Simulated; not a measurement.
# C2H6FInS: inputs that go wrong

Aim: try 3 inputs for C2H6FInS as typed, read how each ends, and find what has to change.

Computed with an electronic-structure code, Gaussian basis. Level: the settings change from run to run.

### 1 The geometry

An earlier PBE0-D4 in a triple-zeta def2 set relaxation fixed the geometry. In takes a core potential in def2 sets; no spin-orbit term is included.

SMILES `C[S][In]([CH3])[F]`, 11 atoms, charge 0, spin multiplicity 1.

Atoms are counted from 1 here; the program's logs count them from 0.

Bond lengths: C1–S2 1.822 Å, C1–H6 1.090 Å, C1–H7 1.089 Å, C1–H8 1.089 Å, S2–In3 2.365 Å, In3–C4 2.132 Å, In3–F5 1.961 Å, C4–H9 1.090 Å, C4–H10 1.089 Å, C4–H11 1.090 Å. Angles: S2–C1–H6 106.2°, S2–C1–H7 112.0°, S2–C1–H8 111.9°, H6–C1–H7 108.3°, H6–C1–H8 108.3°, H7–C1–H8 109.9°, C1–S2–In3 101.9°, S2–In3–C4 135.2°, S2–In3–F5 109.2°, C4–In3–F5 115.6°, In3–C4–H9 110.0°, In3–C4–H10 108.5°, In3–C4–H11 109.7°, H9–C4–H10 109.9°, H9–C4–H11 109.0°, H10–C4–H11 109.8°.

### 2 Input 1

Contents of in.yaml:

```yaml
crystal:
  periodic: [false, false, false]
  atoms:
    - {symbol: C, position_ang: [-1.600226, 0.375953, 1.542177]}
    - {symbol: S, position_ang: [-0.869671, 1.833451, 0.728289]}
    - {symbol: In, position_ang: [0.702161, 0.839810, -0.733116]}
    - {symbol: C, position_ang: [1.300425, -1.156855, -1.181317]}
    - {symbol: F, position_ang: [1.632474, 2.246135, -1.733409]}
    - {symbol: H, position_ang: [-2.351989, 0.757451, 2.233228]}
    - {symbol: H, position_ang: [-2.093420, -0.284083, 0.829777]}
    - {symbol: H, position_ang: [-0.861077, -0.183330, 2.114266]}
    - {symbol: H, position_ang: [1.616794, -1.664476, -0.270289]}
    - {symbol: H, position_ang: [2.125975, -1.118867, -1.890401]}
    - {symbol: H, position_ang: [0.463854, -1.701988, -1.618605]}
basis:
  gaussian: {orbitals: ANO-RCC-VTZP}
total_charge: -3
magnetization: {spin_polarized: true, initial_magnetization: 1}
hamiltonian: {xc: {name: r2SCAN}, dispersion: d3bj}
output: {forces: true}
```

Launch:

```bash
$ dft run in.yaml --threads 4 --pin off --events-out ev --progress --plain --max-ram 10444MiB
```

The program printed:

```text
Warning: the engine holds no damping parameters fitted to this dispersion correction and functional, so the run takes those fitted to r2scan beside the three-body term, which d3bj leaves out (hamiltonian.dispersion, under Limitations)
Functional definition: r2SCAN
  name "r2SCAN"
  cite "Furness, Kaplan, Ning, Perdew & Sun, J. Phys. Chem. Lett. 11, 8208 (2020) doi:10.1021/acs.jpclett.0c02405"
  cite "Furness, Kaplan, Ning, Perdew & Sun, J. Phys. Chem. Lett. 11, 9248 (2020) doi:10.1021/acs.jpclett.0c03077"
  parent r2scan
  parameter k0 = 0.174
  parameter k1 = 0.065
  parameter a1 = 4.9479
  exchange = r2scan_x(k0 = k0, k1 = k1, a1 = a1)
  correlation = r2scan_c
1943 factors; their error is unknown
mean field evaluation 1: about -175591.4408 eV, gradient 1.6e2 eV
mean field evaluation 2: about -173775.7546 eV, gradient 6.6e2 eV
mean field evaluation 4: about -175669.2261 eV, gradient 1.5e2 eV
mean field evaluation 8: about -175773.6573 eV, gradient 2.0e1 eV
mean field evaluation 16: about -175777.4933 eV, gradient 4.4e-1 eV
mean field evaluation 32: about -175777.4694 eV, gradient 1.4e-2 eV
mean field evaluation 64: about -175737.9934 eV, gradient 8.0e1 eV
mean field evaluation 96: about -175777.4694 eV, gradient 8.8e-3 eV
mean field evaluation 128: about -175777.4984 eV, gradient 1.3e-1 eV
mean field evaluation 160: about -175775.6393 eV, gradient 4.4e0 eV
Error: SIGTERM received: run cancelled behind 186 evaluations of the mean field
```

Wall time 91 s (4 threads of Intel Xeon 6975P-C, shared host).

What is wrong: The run hit its time limit. The charge is far from anything that the molecule holds. The typed spin has to follow the charge. It asks for charge -3; the species has 0. Cure: type the charge that the molecule really has.

### 3 Input 2

Contents of in.yaml:

```yaml
crystal:
  periodic: [false, false, false]
  atoms:
    - {symbol: C, position_ang: [-3.050939, 0.734236, 3.006195]}
    - {symbol: S, position_ang: [-1.649351, 3.461431, 1.431321]}
    - {symbol: In, position_ang: [1.329922, 1.650783, -1.403854]}
    - {symbol: C, position_ang: [2.390858, -2.243849, -2.235454]}
    - {symbol: F, position_ang: [3.120192, 4.260955, -3.202771]}
    - {symbol: H, position_ang: [-4.430405, 1.439318, 4.239580]}
    - {symbol: H, position_ang: [-3.926153, -0.528968, 1.541754]}
    - {symbol: H, position_ang: [-1.575612, -0.326348, 3.961344]}
    - {symbol: H, position_ang: [3.016280, -3.177053, -0.445977]}
    - {symbol: H, position_ang: [4.114507, -2.047029, -3.572497]}
    - {symbol: H, position_ang: [0.860190, -3.205902, -3.101596]}
basis:
  gaussian: {orbitals: def2-SVPD}
hamiltonian: {xc: {name: r2SCAN50}}
scf: {lower_state_search: light}
output: {forces: true}
```

Launched as before.

The program printed:

```text
Functional definition: r2SCAN50
  name "r2SCAN50"
  cite "Bursch, Neugebauer, Ehlert & Grimme, J. Chem. Phys. 156, 134105 (2022) doi:10.1063/5.0086040"
  cite "Furness, Kaplan, Ning, Perdew & Sun, J. Phys. Chem. Lett. 11, 8208 (2020) doi:10.1021/acs.jpclett.0c02405"
  cite "Furness, Kaplan, Ning, Perdew & Sun, J. Phys. Chem. Lett. 11, 9248 (2020) doi:10.1021/acs.jpclett.0c03077"
  parent r2scan
  parameter a = 0.5
  parameter k0 = 0.174
  parameter k1 = 0.065
  parameter a1 = 4.9479
  exchange = (1 - a)*r2scan_x(k0 = k0, k1 = k1, a1 = a1) + a*exact_x
  correlation = r2scan_c
1770 factors; integrals over basis functions are off by at most 2.7e-4 eV
mean field evaluation 1: about -20828.9120 eV, gradient 6.3e1 eV
mean field evaluation 2: about -20230.1314 eV, gradient 2.3e2 eV
mean field evaluation 4: about -20786.6150 eV, gradient 6.9e1 eV
mean field evaluation 8: about -20848.5271 eV, gradient 2.9e0 eV
mean field evaluation 16: about -20848.8229 eV, gradient 8.1e-2 eV
mean field evaluation 32: about -20848.8231 eV, gradient 1.2e-6 eV
mean field evaluation 64: about -20848.8168 eV, gradient 1.4e-1 eV
mean field -20848.82311213 eV, -766.1801175309 hartree, gradient 1.3e-7 eV, S^2 0.000000; 6 other end points of the search recorded, 0 dependent functions left out
the calculation of the forces begins
reference -20848.82312800 eV, -766.1801181141 hartree; 32, 32 occupied and 138, 138 virtual orbitals, 1770 factors
Total energy: -20848.82312800 eV, -766.1801181141 hartree
Atom 0 at    -3.050939     0.734236     3.006195 Å, force    -1.093324    -1.712908     1.311380 eV/Å
Atom 1 at    -1.649351     3.461431     1.431321 Å, force    -0.122303    -0.707846     0.163507 eV/Å
Atom 2 at     1.329922     1.650783    -1.403854 Å, force     0.423252     0.781397    -0.423458 eV/Å
Atom 3 at     2.390858    -2.243849    -2.235454 Å, force     0.466593    -2.493231    -0.519325 eV/Å
Atom 4 at     3.120192     4.260955    -3.202771 Å, force    -0.543843    -0.819486     0.549211 eV/Å
Atom 5 at    -4.430405     1.439318     4.239580 Å, force     2.666174    -1.420561    -2.317453 eV/Å
Atom 6 at    -3.926153    -0.528968     1.541754 Å, force     1.262239     1.896378     2.177564 eV/Å
Atom 7 at    -1.575612    -0.326348     3.961344 Å, force    -2.516068     1.811143    -1.518843 eV/Å
Atom 8 at     3.016280    -3.177053    -0.445977 Å, force    -1.008525     1.326704    -2.699394 eV/Å
Atom 9 at     4.114507    -2.047029    -3.572497 Å, force    -2.304874    -0.283709     1.717718 eV/Å
Atom 10 at     0.860190    -3.205902    -3.101596 Å, force     2.770679     1.622121     1.559094 eV/Å
Dipole moment:    -0.974554    -2.311544     1.027449 e Å
```

Run time: 16 s. Hardware: 4 threads of Intel Xeon 6975P-C, shared host; peak memory 0.53 GiB.

**Diagnosis.** It ended without an error, which proves nothing about the input. The coordinates are in bohr but typed as ångström. The shortest distance is 1.98 Å (C1–H6), against 1.09 Å in the relaxed molecule. Its energy is no property of the relaxed molecule. Cure: take the coordinates from the file in ångström.

### 4 Input 3

Contents of in.yaml:

```yaml
crystal:
  periodic: [false, false, false]
  atoms:
    - {symbol: C, position_ang: [-1.745639, 0.381457, 1.553097]}
    - {symbol: S, position_ang: [-0.910167, 1.855325, 0.918424]}
    - {symbol: In, position_ang: [0.730159, 0.915617, -0.730623]}
    - {symbol: C, position_ang: [1.324366, -1.232730, -1.303350]}
    - {symbol: F, position_ang: [1.656419, 2.165533, -1.773894]}
    - {symbol: H, position_ang: [-2.270900, 0.783650, 2.269115]}
    - {symbol: H, position_ang: [-2.032511, -0.198994, 0.928726]}
    - {symbol: H, position_ang: [-0.710955, -0.365240, 2.059456]}
    - {symbol: H, position_ang: [1.831246, -1.591533, -0.191911]}
    - {symbol: H, position_ang: [2.098067, -1.059244, -1.648780]}
    - {symbol: H, position_ang: [0.369890, -1.708842, -1.575877]}
basis:
  gaussian: {orbitals: def2-mTZVPP}
hamiltonian: {xc: {name: B2PLYP}}
relax: {f_tol: 0.001, max_steps: 2}
output: {forces: true}
```

Same command.

The program printed:

```text
Functional definition: B2PLYP
  name "B2PLYP"
  cite "Grimme, J. Chem. Phys. 124, 034108 (2006) doi:10.1063/1.2148954"
  cite "Becke, Phys. Rev. A 38, 3098 (1988) doi:10.1103/PhysRevA.38.3098"
  cite "Lee, Yang & Parr, Phys. Rev. B 37, 785 (1988) doi:10.1103/PhysRevB.37.785"
  parameter a = 0.53
  parameter c = 0.27
  exchange = (1 - a)*b88_x + a*exact_x
  correlation = (1 - c)*lyp_c + c*(mp2_os + mp2_ss)
1628 factors; integrals over basis functions are off by at most 3.1e-4 eV
mean field evaluation 1: about -20867.1192 eV, gradient 6.1e1 eV
mean field evaluation 2: about -20867.2007 eV, gradient 6.1e1 eV
mean field evaluation 4: about -20874.6106 eV, gradient 8.1e0 eV
mean field evaluation 8: about -20874.7343 eV, gradient 8.0e-1 eV
mean field evaluation 16: about -20874.7358 eV, gradient 5.6e-4 eV
mean field -20874.73581894 eV, -767.1323919418 hartree, gradient 5.0e-6 eV, S^2 0.000000; 0 other end points of the search recorded, 0 dependent functions left out
12 core orbitals not correlated: weight in the atoms' cores, before any rotation towards them, 1.000 or more for the frozen orbitals, at most 0.000 for the correlated occupied ones
reference -20874.73601690 eV, -767.1323992168 hartree; 20, 20 occupied and 123, 123 virtual orbitals, 1628 factors
second order -26.86119504 eV of doubles, -0.00000000 eV of singles
the calculation of the forces begins
relax step   1: F+E_penalty+E_count = -20881.98834160 eV  Δ(F+E_penalty+E_count) = +0.000e0 eV  max|allowed force component| = 1.269e1 eV/Å  Δτ_max = 0.0000 Å  (46 SCF iters, accepted)
these checks for a lower state are left out or cut short: starts, cluster_reference, orbital_swaps, neighbouring_geometries, increment
1628 factors; integrals over basis functions are off by at most 1.2e-3 eV
mean field evaluation 32: about -20878.8915 eV, gradient 2.2e-5 eV
mean field -20878.89150636 eV, -767.2851106376 hartree, gradient 1.0e-6 eV, S^2 0.000000; 0 other end points of the search recorded, 0 dependent functions left out
12 core orbitals not correlated: weight in the atoms' cores, before any rotation towards them, 1.000 or more for the frozen orbitals, at most 0.000 for the correlated occupied ones
reference -20878.89170133 eV, -767.2851178029 hartree; 20, 20 occupied and 123, 123 virtual orbitals, 1628 factors
second order -26.78018192 eV of doubles, -0.00000000 eV of singles
the calculation of the forces begins
relax step   2: F+E_penalty+E_count = -20886.12215547 eV  Δ(F+E_penalty+E_count) = -4.134e0 eV  max|allowed force component| = 3.864e0 eV/Å  Δτ_max = 0.1946 Å  (54 SCF iters, accepted)
Error: geometry relaxation did not converge after 2 steps: max|allowed force component| = 3.86e0 eV/Å (threshold 1.0e-3). Raise `relax.max_steps` over both its present limit and 2, loosen `relax.f_tol`, or start from a geometry closer to equilibrium. Where this run's directory can be resumed (`checkpoint.write`), a resume goes on for up to `relax.max_steps` more
```

Wall time 10 s (4 threads of Intel Xeon 6975P-C, shared host); peak memory 0.64 GiB.

**Diagnosis.** It stopped unconverged. The relaxation is allowed too few steps for its threshold. The start was also shaken off the relaxed geometry, so there is far to go. Fix: raise relax.max_steps.

### 5 How the tries ended

```
input                level          ended                                                      cause  time
    1  r2SCAN/ANO-RCC-VTZP        timeout    the charge is far from anything that the molecule holds  91 s
    2   r2SCAN50/def2-SVPD      converged          the coordinates are in bohr but typed as ångström  16 s
    3   B2PLYP/def2-mTZVPP  not converged  the relaxation is allowed too few steps for its threshold  10 s
```

**Reading.** 1 timeout, 1 converged, 1 not converged. The dangerous case is the input that converges on a wrong geometry, charge, spin, basis or grid: often only a look at the input shows it.
